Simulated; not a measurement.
**TaRe: single points about a listed cell**

How do energy, forces, pressure and gap of TaRe change under moves of single atoms, random distortions, further strains and shifts, distortions that keep the symmetry? Each case is one self-consistent run.

Program: an electronic-structure code. Level of theory: DFT PBEsol, scalar-relativistic, plane waves, PAW. These are calculated values, not measurements.

**1. The starting structure**

It takes space group Cmmm (No. 65, orthorhombic). Conventional cell: a = 3.193 Å, b = 4.579 Å, c = 4.444 Å, α = 90.00°, β = 90.00°, γ = 90.00°. Ta (site symmetry mmm) has 4 Re at 2.74 Å and 4 Ta at 2.79 Å as nearest neighbours. Re (site symmetry mmm) is surrounded by 4 Ta at 2.74 Å and 4 Re at 2.79 Å.

Coordinates:

```
CELL_PARAMETERS angstrom
1.59633 -2.28932 0.00000
1.59633 2.28932 0.00000
0.00000 0.00000 4.44409
ATOMIC_POSITIONS crystal
Ta 0.50000 0.50000 0.50000
Re 0.00000 0.00000 0.00000
```

The structure comes from the Materials Project (structure only).

**2. A single atom displaced**

The change: atom 1 (Ta) moved by 0.38 Å.

Contents of input.yaml:

```yaml
crystal:
  lattice:
    - [1.59633279, -2.2893158474, 0.0]
    - [1.59633279, 2.2893158474, 0.0]
    - [0.0, 0.0, 4.4440933868]
  atoms:
    - { symbol: Ta, position: [0.6174567115, 0.6174567115, 0.5] }
    - { symbol: Re, position: [0.0, 0.0, 0.0] }
basis:
  ecutwfc: 420
kpoints:
  mp_grid: { grid: [14, 14, 8] }
hamiltonian:
  xc: pbesol
scf:
  occupations: { method: gaussian, width: 0.1 }
output:
  forces: true
  stress: true
  eigenvalues: true
```

The run is started by

```sh
$ dft run input.yaml --threads 1 --pin off --max-ram 1331MiB --backend cpu --events-out ev --progress --plain --runs-dir out
```

What it wrote, shortened:

```text
Warning: RAYON_NUM_THREADS=1 ignored (pool sized by the plan → 1); use --threads N
[...]
Pseudopotentials: kind: paw
Pseudopotential: Ta, paw, valence charge 13, recommended cutoff 420 eV (normal), Ta.paw
Pseudopotential: Re, paw, valence charge 15, recommended cutoff 420 eV (normal), Re.paw
Functional definition: PBEsol
[...]
Crystal: 2 atoms, lattice volume = 32.482 Å³
Basis set: ecut = 420 eV, 641 PW (Γ), exchange–correlation on 40×40×60 points (8 copies of the dense FFT grid, shifted against one another)
Bands: 18, of which v1, the nominal top of the filled ones, is band 14 counted from 1 (13 counted from 0)
Symmetry: 4 space group operations
Space group: Amm2 (ITA 38), of the structure as read, at distance tolerance 3.2e-5 Å
k-points: 285 of 1568 (time reversal used)
[...]
SCF iter   1: F=—  HF=-20543.648501 eV  |F-HF|=—  |Δ(HF+E_count)|=         —  Δρ=1.02e-2  dr2=9.26e-2  ethr=1.77e-3  ⟨swp⟩=5.1  Hψ=23299  notcnv=0
[...]
SCF iter   6: F=-20543.637550 eV  HF=-20543.637550 eV  |F-HF|=1.01e-8  |Δ(HF+E_count)|=   2.21e-7  Δρ=8.72e-6  dr2=1.71e-8  ethr=3.57e-10  ⟨swp⟩=6.2  Hψ=23410  notcnv=0
[...]
SCF converged after 6 iterations
Free energy (F): -20543.637550 eV
[...]
E sigma→0 (E₀):  -20543.635133 eV
Entropy (-TS):   -0.004834 eV (-2.417 meV/atom)
Fermi energy:    21.477511 eV
[...]
--- Forces (eV/Å), atoms counted from 1 ---
  atom   1  Ta    -2.74233105     0.00000000     0.00000000
  atom   2  Re     2.74237455     0.00000000     0.00000000
[...]
--- Stress (GPa, compression-positive) ---
        1.667598       0.000000       0.000000
        0.000000      -6.437526       0.000000
        0.000000       0.000000       9.848155
  P = ⅓ Tr σ = 1.6927 GPa (16.927 kbar)
--- Band table (eV; the first three rows and the last of 285) ---
  k-point 0: bands = ["-58.5892", "-45.9141", "-20.5114", "-20.2746", "-20.1330", "-12.5129", "-12.0528", "-11.8319", "12.2119", "15.7838", "18.1596", "20.0500", "20.5120", "20.7455", "22.4528", "22.6439", "22.7690", "24.7890"]
[...]
```

Wall time 14 s (1 thread of an x86-64 CPU, shared host); peak memory 0.52 GiB.

**3. Variant: ecutwfc 400 eV, hubbard.sites [{species: Ta, l: d, u_eff: 8.0}], hubbard.double_counting fll, dispersion d3bjatm**

input.yaml: that of step 2 with these lines changed.

```diff
@@ -9,3 +9,3 @@
 basis:
-  ecutwfc: 420
+  ecutwfc: "400 eV"
 kpoints:
@@ -14,2 +14,4 @@
   xc: pbesol
+  hubbard: { sites: [{ species: Ta, l: d, u_eff: 8.0 }], double_counting: fll }
+  dispersion: d3bjatm
 scf:
@@ -18,3 +20,3 @@
   forces: true
+  eigenvalues: true
   stress: true
-  eigenvalues: true
```

The run is started by

```sh
$ dft run input.yaml --threads 1 --pin off --max-ram 1331MiB --backend cpu --events-out ev --progress --plain --runs-dir out
```

What it wrote, shortened:

```text
Warning: basis.ecutwfc = 400 eV is below the records' recommended 420 eV, and the density's cutoff is lower with it unless basis.ecutrho_ratio is high enough to keep the records' density cutoff: compare with a run at a higher cutoff
Warning: RAYON_NUM_THREADS=1 ignored (pool sized by the plan → 1); use --threads N
Ta: projections on atomic orbitals take those of the free atom [Kr 4d10 4f14] 5s2 5p6 5d3 6s2, of charge +0.00 (hamiltonian.pseudopotentials.projection_atoms); the dataset's partial waves leave at most 6.0e-5 of an orbital's norm unspanned inside its sphere
Re: projections on atomic orbitals take those of the free atom [Kr 4d10 4f14] 5s2 5p6 5d5 6s2, of charge +0.00 (hamiltonian.pseudopotentials.projection_atoms); the dataset's partial waves leave at most 7.1e-5 of an orbital's norm unspanned inside its sphere
[...]
[... 2 set-up lines as earlier in the session ...]
[...]
SCF iter   1: F=—  HF=-20535.430399 eV  |F-HF|=—  |Δ(HF+E_count)|=         —  Δρ=7.69e-2  dr2=2.25e0  ethr=3.10e-3  ⟨swp⟩=5.1  Hψ=21601  notcnv=0
[...]
SCF iter  13: F=-20535.448627 eV  HF=-20535.448627 eV  |F-HF|=9.48e-9  |Δ(HF+E_count)|=   1.08e-7  Δρ=8.14e-6  dr2=1.84e-8  ethr=3.57e-10  ⟨swp⟩=3.3  Hψ=21272  notcnv=0
[...]
SCF converged after 13 iterations
Free energy (F): -20535.448627 eV
[...]
E sigma→0 (E₀):  -20535.446374 eV
Entropy (-TS):   -0.004507 eV (-2.253 meV/atom)
Fermi energy:    21.707975 eV
[...]
--- Forces (eV/Å), atoms counted from 1 ---
  atom   1  Ta    -2.93419244     0.00000000     0.00000000
  atom   2  Re     2.93417244     0.00000000     0.00000000
[...]
--- Stress (GPa, compression-positive) ---
        1.082659       0.000000       0.000000
        0.000000      -5.042355       0.000000
        0.000000       0.000000      12.743793
  P = ⅓ Tr σ = 2.9280 GPa (29.280 kbar)
--- Band table (eV; the first three rows and the last of 285) ---
  k-point 0: bands = ["-58.2376", "-46.2097", "-20.2010", "-19.9321", "-19.7921", "-12.7563", "-12.4350", "-12.0454", "12.2419", "16.0408", "18.4585", "19.9103", "20.6760", "21.0950", "22.6457", "22.7792", "22.9012", "25.7893"]
[...]
Occupation matrices written to <dir>
```

Run time: 34 s. Hardware: 1 thread of an x86-64 CPU, shared host; peak memory 0.57 GiB.

```tsv
run	ending	energy change	pressure (GPa)	gap (eV)	force (eV/Å)	cycles	time
step 2	converged	0	1.7	0.00	2.74	6	14 s
variant	converged	+4.09 eV/atom (U changed: no physical gain or loss) (offset of the dispersion model)	2.9	0.00	2.93	13	34 s
```

Changing the cutoff, Hubbard U and dispersion term moves the energy by +4.09 eV/atom, and the pressure goes from 1.7 to 2.9 GPa and the largest force goes from 2.74 to 2.93 eV/Å. The U term adds an energy of its own, so the shift says nothing about which run is better. The log warns that the cutoff is under what these potentials recommend, so the shift holds truncation error. Cost: 13 SCF cycles against 6, 34 s against 14 s.

**4. A distortion that keeps the symmetry**

What differs from the listed cell: strain xx, yy, zz, yz, xz, xy = -0.8, +2.5, +2.0, +0.0, +0.0, +0.0 %.

Contents of input.yaml:

```yaml
crystal:
  lattice:
    - [1.5840729542, -2.346754782, 0.0]
    - [1.5840729542, 2.346754782, 0.0]
    - [0.0, 0.0, 4.5309309716]
  atoms:
    - { symbol: Ta, position: [0.5, 0.5, 0.5] }
    - { symbol: Re, position: [0.0, 0.0, 0.0] }
basis:
  ecutwfc: 420
kpoints:
  mp_grid: { grid: [16, 16, 10] }
hamiltonian:
  xc: pbesol
scf:
  occupations: { method: gaussian, width: 0.1 }
output:
  forces: true
  stress: true
  eigenvalues: true
  write_density: true
  write_potential: true
  elf: true
  volumetric_format: npy
```

The run is started by

```sh
$ dft run input.yaml --threads 1 --pin off --max-ram 1331MiB --backend cpu --events-out ev --progress --plain --runs-dir out
```

What it wrote, shortened:

```text
Warning: RAYON_NUM_THREADS=1 ignored (pool sized by the plan → 1); use --threads N
[...]
[... 4 set-up lines as earlier in the session ...]
[...]
Crystal: 2 atoms, lattice volume = 33.687 Å³
Basis set: ecut = 420 eV, 653 PW (Γ), exchange–correlation on 40×40×64 points (8 copies of the dense FFT grid, shifted against one another)
Bands: 18, of which v1, the nominal top of the filled ones, is band 14 counted from 1 (13 counted from 0)
Symmetry: 8 space group operations
Space group: Cmmm (ITA 65), of the structure as read, at distance tolerance 3.2e-5 Å
k-points: 438 of 2560
[...]
SCF iter   1: F=—  HF=-20544.049523 eV  |F-HF|=—  |Δ(HF+E_count)|=         —  Δρ=1.31e-2  dr2=1.82e-1  ethr=1.77e-3  ⟨swp⟩=5.1  Hψ=35084  notcnv=0
[...]
SCF iter   6: F=-20544.029119 eV  HF=-20544.029119 eV  |F-HF|=8.00e-10  |Δ(HF+E_count)|=   1.99e-7  Δρ=9.51e-6  dr2=1.10e-8  ethr=3.57e-10  ⟨swp⟩=9.9  Hψ=53753  notcnv=0
[...]
SCF converged after 6 iterations
Free energy (F): -20544.029119 eV
[...]
E sigma→0 (E₀):  -20544.026307 eV
Entropy (-TS):   -0.005625 eV (-2.812 meV/atom)
Fermi energy:    20.653930 eV
[...]
--- Forces (eV/Å), atoms counted from 1 ---
  atom   1  Ta     0.00000000     0.00000000     0.00000000
  atom   2  Re     0.00000000     0.00000000     0.00000000
[...]
--- Stress (GPa, compression-positive) ---
      -10.405034       0.000000       0.000000
        0.000000     -17.028294       0.000000
        0.000000       0.000000     -17.096530
  P = ⅓ Tr σ = -14.8433 GPa (-148.433 kbar)
--- Band table (eV; the first three rows and the last of 438) ---
  k-point 0: bands = ["-59.5676", "-46.9819", "-21.4160", "-21.2123", "-21.1146", "-13.5699", "-13.0774", "-12.9224", "11.4937", "14.9050", "17.5374", "19.2555", "19.3117", "20.4247", "21.5142", "21.5276", "21.8013", "23.6119"]
[...]
```

Run time: 17 s. Hardware: 1 thread of an x86-64 CPU, shared host; peak memory 0.54 GiB.

The maps below are laid out on this run's own conventional cell (a, b, c = 3.168, 4.694, 4.531 Å).

Density in a lattice plane of the grid's cell (edges 3.17 and 4.53 Å, at 0.000 of the third edge), which holds Ta and Re.

Ten even steps from ' ' (0.24 e/Å³) to '@' (6.84 e/Å³):
```
@@@@%%==..              ..==%%@@
%%##++--..              ..--++##
==--::..                  ..::--
....                          ..
                                
              ......            
          ..::------::..        
        ..::==++**++==::..      
        ..==****++****==..      
        ::==**++==++**==::      
        ..==****++****==..      
        ..::==++**++==::..      
          ..::------::..        
              ......            
                                
....                          ..
==--::..                  ..::--
%%##++--..              ..--++##
@@@@%%==..              ..==%%@@
@@@@@@++::              ::++@@@@
```
Columns run along the first of these edges and rows up along the second, over one cell in 16 and 20 even steps from the bottom left corner. Atoms in the plane (fractional): Ta at (0.50, 0.50), Re at (0.00, 0.00).

ELF in the same plane.

Ten even steps from ' ' (0.06) to '@' (0.73):
```
**%%@@@@++::::==++==::::++@@@@%%
@@@@@@%%==::--==++==--::==%%@@@@
%%%%##++==--==++++++==--==++##%%
==============------============
----======--::......::--======--
++++++==--::--==++==--::--==++++
**++==::::++%%@@@@@@%%++::::==++
++==::..==%%@@@@%%@@@@%%==..::==
==--....**@@%%==::==%%@@**....--
==::..::##@@##..  ..##@@##::..::
==--....**@@%%==::==%%@@**....--
++==::..==%%@@@@%%@@@@%%==..::==
**++==::::++%%@@@@@@%%++::::==++
++++++==--::--==++==--::--==++++
----======--::......::--======--
==============------============
%%%%##++==--==++++++==--==++##%%
@@@@@@%%==::--==++==--::==%%@@@@
**%%@@@@++::::==++==::::++@@@@%%
::++@@@@++....--++--....++@@@@++
```
Columns run along the first of these edges and rows up along the second, over one cell in 16 and 20 even steps from the bottom left corner. Atoms in the plane (fractional): Ta at (0.50, 0.50), Re at (0.00, 0.00).

Both are smooth fields of the valence electrons: close to the nuclei they are not physical.

The highest ELF values outside the cores: 0.54 between the atoms, 1.8 Å from Ta.

**5. Changing settings: basis.precision f64, eigensolver.kind davidson**

input.yaml: that of step 4 with these lines changed.

```diff
@@ -10,2 +10,3 @@
   ecutwfc: 420
+  precision: f64
 kpoints:
@@ -16,9 +17,6 @@
   occupations: { method: gaussian, width: 0.1 }
+  eigensolver: { kind: davidson }
 output:
   forces: true
+  eigenvalues: true
   stress: true
-  eigenvalues: true
-  write_density: true
-  write_potential: true
-  elf: true
-  volumetric_format: npy
```

The run is started by

```sh
$ dft run input.yaml --threads 1 --pin off --max-ram 1331MiB --backend cpu --events-out ev --progress --plain --runs-dir out
```

What it wrote, shortened:

```text
Warning: RAYON_NUM_THREADS=1 ignored (pool sized by the plan → 1); use --threads N
[...]
[... 4 set-up lines as earlier in the session ...]
[...]
Crystal: 2 atoms, lattice volume = 33.687 Å³
Basis set: ecut = 420 eV, 653 PW (Γ), exchange–correlation on 40×40×64 points (8 copies of the dense FFT grid, shifted against one another)
Bands: 18, of which v1, the nominal top of the filled ones, is band 14 counted from 1 (13 counted from 0)
[... 2 set-up lines as earlier in the session ...]
k-points: 438 of 2560
[...]
SCF iter   1: F=—  HF=-20544.049798 eV  |F-HF|=—  |Δ(HF+E_count)|=         —  Δρ=1.31e-2  dr2=1.83e-1  ethr=1.77e-3  ⟨swp⟩=5.0  Hψ=30363  notcnv=0
[...]
SCF converged after 6 iterations
Free energy (F): -20544.029119 eV
[...]
E sigma→0 (E₀):  -20544.026307 eV
Entropy (-TS):   -0.005625 eV (-2.813 meV/atom)
Fermi energy:    20.653931 eV
[...]
--- Forces (eV/Å), atoms counted from 1 ---
  atom   1  Ta     0.00000000     0.00000000     0.00000000
  atom   2  Re     0.00000000     0.00000000     0.00000000
[...]
--- Stress (GPa, compression-positive) ---
      -10.404691       0.000000       0.000000
        0.000000     -17.027679       0.000000
        0.000000       0.000000     -17.096758
  P = ⅓ Tr σ = -14.8430 GPa (-148.430 kbar)
--- Band table (eV; the first three rows and the last of 438) ---
  k-point 0: bands = ["-59.5677", "-46.9818", "-21.4161", "-21.2123", "-21.1146", "-13.5697", "-13.0774", "-12.9223", "11.4937", "14.9050", "17.5374", "19.2555", "19.3117", "20.4248", "21.5142", "21.5276", "21.8013", "23.6119"]
[...]
```

Run time: 22 s. Hardware: 1 thread of an x86-64 CPU, shared host; peak memory 0.49 GiB.

```tsv
run	ending	energy change	pressure (GPa)	gap (eV)	force (eV/Å)	cycles	time
step 4	converged	0	-14.8	0.00	0.00	6	17 s
variant	converged	0.0 meV/atom	-14.8	0.00	0.00	6	22 s
```

Energy and cycle count are those of the reference, so the change (arithmetic precision and solver) left the result and the number of cycles as they were.

(Continued in part 2 of 2.)
